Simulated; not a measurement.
# Zn3Ni: a trial structure relaxed

Aim: relax Zn3Ni from this start, structure listed in a database for this formula (P6_3/mmc, No. 194), and see where it ends.

Method: DFT r2SCAN, scalar-relativistic, plane waves, PAW.

## 1. The starting structure

It takes space group P6_3/mmc (No. 194, hexagonal). The conventional cell has a = 5.244 Å, b = 5.244 Å, c = 4.236 Å, α = 90.00°, β = 90.00°, γ = 120.00°. Zn (site symmetry mm2) has 8 Zn at 2.56 to 2.68 Å and 4 Ni at 2.58 to 2.62 Å as nearest neighbours. Ni (site symmetry -6m2) has 12 Zn at 2.58 to 2.62 Å as nearest neighbours.

As a file:

```
Zn Ni
1.0
     5.24442    0.00000    0.00000
    -2.62221    4.54180    0.00000
     0.00000    0.00000    4.23638
Zn Ni
6 2
Cartesian
  0.0000 1.5489 1.0591
  -1.2808 3.7673 1.0591
  1.2808 3.7673 1.0591
  2.6222 2.9929 3.1773
  3.9030 0.7745 3.1773
  1.3414 0.7745 3.1773
  2.6222 1.5139 1.0591
  0.0000 3.0279 3.1773
```

## 2. A first look at the start

input.yaml

```yaml
crystal:
  lattice:
    - [5.2444223457, 0.0, 0.0]
    - [-2.6222111728, 4.5418029795, 0.0]
    - [0.0, 0.0, 4.23638358]
  atoms:
    - { symbol: Zn, position: [0.17051908, 0.34103816, 0.25] }
    - { symbol: Zn, position: [0.17051908, 0.82948092, 0.25] }
    - { symbol: Zn, position: [0.65896184, 0.82948092, 0.25] }
    - { symbol: Zn, position: [0.82948092, 0.65896184, 0.75] }
    - { symbol: Zn, position: [0.82948092, 0.17051908, 0.75] }
    - { symbol: Zn, position: [0.34103816, 0.17051908, 0.75] }
    - { symbol: Ni, position: [0.66666667, 0.33333333, 0.25], spin: 2.0 }
    - { symbol: Ni, position: [0.33333333, 0.66666667, 0.75], spin: 2.0 }
basis:
  ecutwfc: 500
kpoints:
  mp_grid: { grid: [6, 6, 4] }
hamiltonian:
  xc: r2scan
scf:
  occupations: { method: gaussian, width: 0.1 }
  lower_state_search: "off"
output:
  forces: true
  stress: true
  eigenvalues: true
  populations: true
magnetization:
  spin_polarized: true
```

Started as:

```console
$ dft run input.yaml --threads 4 --pin off --max-ram 8192MiB --backend cpu --events-out ev --progress --plain --runs-dir out
```

What it wrote, cut to the lines that bear on the results:

```text
Warning: RAYON_NUM_THREADS=4 ignored (pool sized by the plan → 4); use --threads N
[...]
Pseudopotentials: kind: paw
Pseudopotential: Zn, paw, valence charge 12, recommended cutoff 500 eV (meta_gga), Zn.paw
Pseudopotential: Ni, paw, valence charge 18, recommended cutoff 500 eV (meta_gga), Ni.paw
Functional definition: r2SCAN
[...]
Crystal: 8 atoms, lattice volume = 100.907 Å³
Basis set: ecut = 500 eV, 2607 PW (Γ), exchange–correlation on 160×160×128 points (64 copies of the dense FFT grid, shifted against one another)
Bands: 68, of which v1, the nominal top of the filled ones, is band 54 counted from 1 (53 counted from 0)
Symmetry: 24 space group operations
Space group: P63/mmc (ITA 194), of the structure as read, at distance tolerance 4.7e-5 Å
Magnetic group: BNS 194.263 (UNI 1493), of the structure as read, at distance tolerance 4.7e-5 Å
k-points: 21 of 144
[...]
WARN: the starting moments were not kept: the SCF closed with an absolute magnetisation of 3.3e-5 μB, where they sum to 4 μB in size (2 sites). That is at most 0.1 of that sum. Measured as dr2_m measures the in/out step, that magnetisation stands 7.7e-10 eV from none, at or under the [...]
  atom   3  Zn     0.01886664     0.01089266     0.00000000
  atom   4  Zn     0.00000000     0.02178532     0.00000000
  atom   5  Zn     0.01886664    -0.01089266     0.00000000
  atom   6  Zn    -0.01886664    -0.01089266     0.00000000
  atom   7  Ni     0.00000000    -0.00000000     0.00000000
  atom   8  Ni    -0.00000000     0.00000000     0.00000000
[...]
--- Stress (GPa, compression-positive) ---
        0.140693      -0.000000       0.000000
       -0.000000       0.140693       0.000000
        0.000000       0.000000      -1.225714
  P = ⅓ Tr σ = -0.3148 GPa (-3.148 kbar)
--- Band table (eV; the first three rows and the last of 42) ---
[...]
--- Löwdin populations: 8 sites ---
  site symbol       q [e]    m [muB]
     0     Zn     11.2995     0.0000
     1     Zn     11.2995     0.0000
     2     Zn     11.2995     0.0000
     3     Zn     11.2995     0.0000
     4     Zn     11.2995     0.0000
     5     Zn     11.2995     0.0000
     6     Ni     18.3124     0.0000
     7     Ni     18.3124     0.0000
  spilling = 0.033130 (of n_electrons = 108.000000)
```

Wall time 25 s (4 threads of Intel Xeon Platinum 8488C (Sapphire Rapids), shared host); peak memory 0.96 GiB.

Site by site:

| atom | Löwdin electrons |
| --- | --- |
| Zn1 | 11.30 |
| Zn2 | 11.30 |
| Zn3 | 11.30 |
| Zn4 | 11.30 |
| Zn5 | 11.30 |
| Zn6 | 11.30 |
| Ni7 | 18.31 |
| Ni8 | 18.31 |

The Löwdin counts miss 3.58 of the 108 electrons, which the atomic orbitals do not span, so they are no charges.

From the probe: pressure -0.3 GPa, largest force 0.02 eV/Å, gap on this mesh none (metal). The gap decides the next run's mesh: 12×12×10 points.

(Continued in part 2 of 3.)
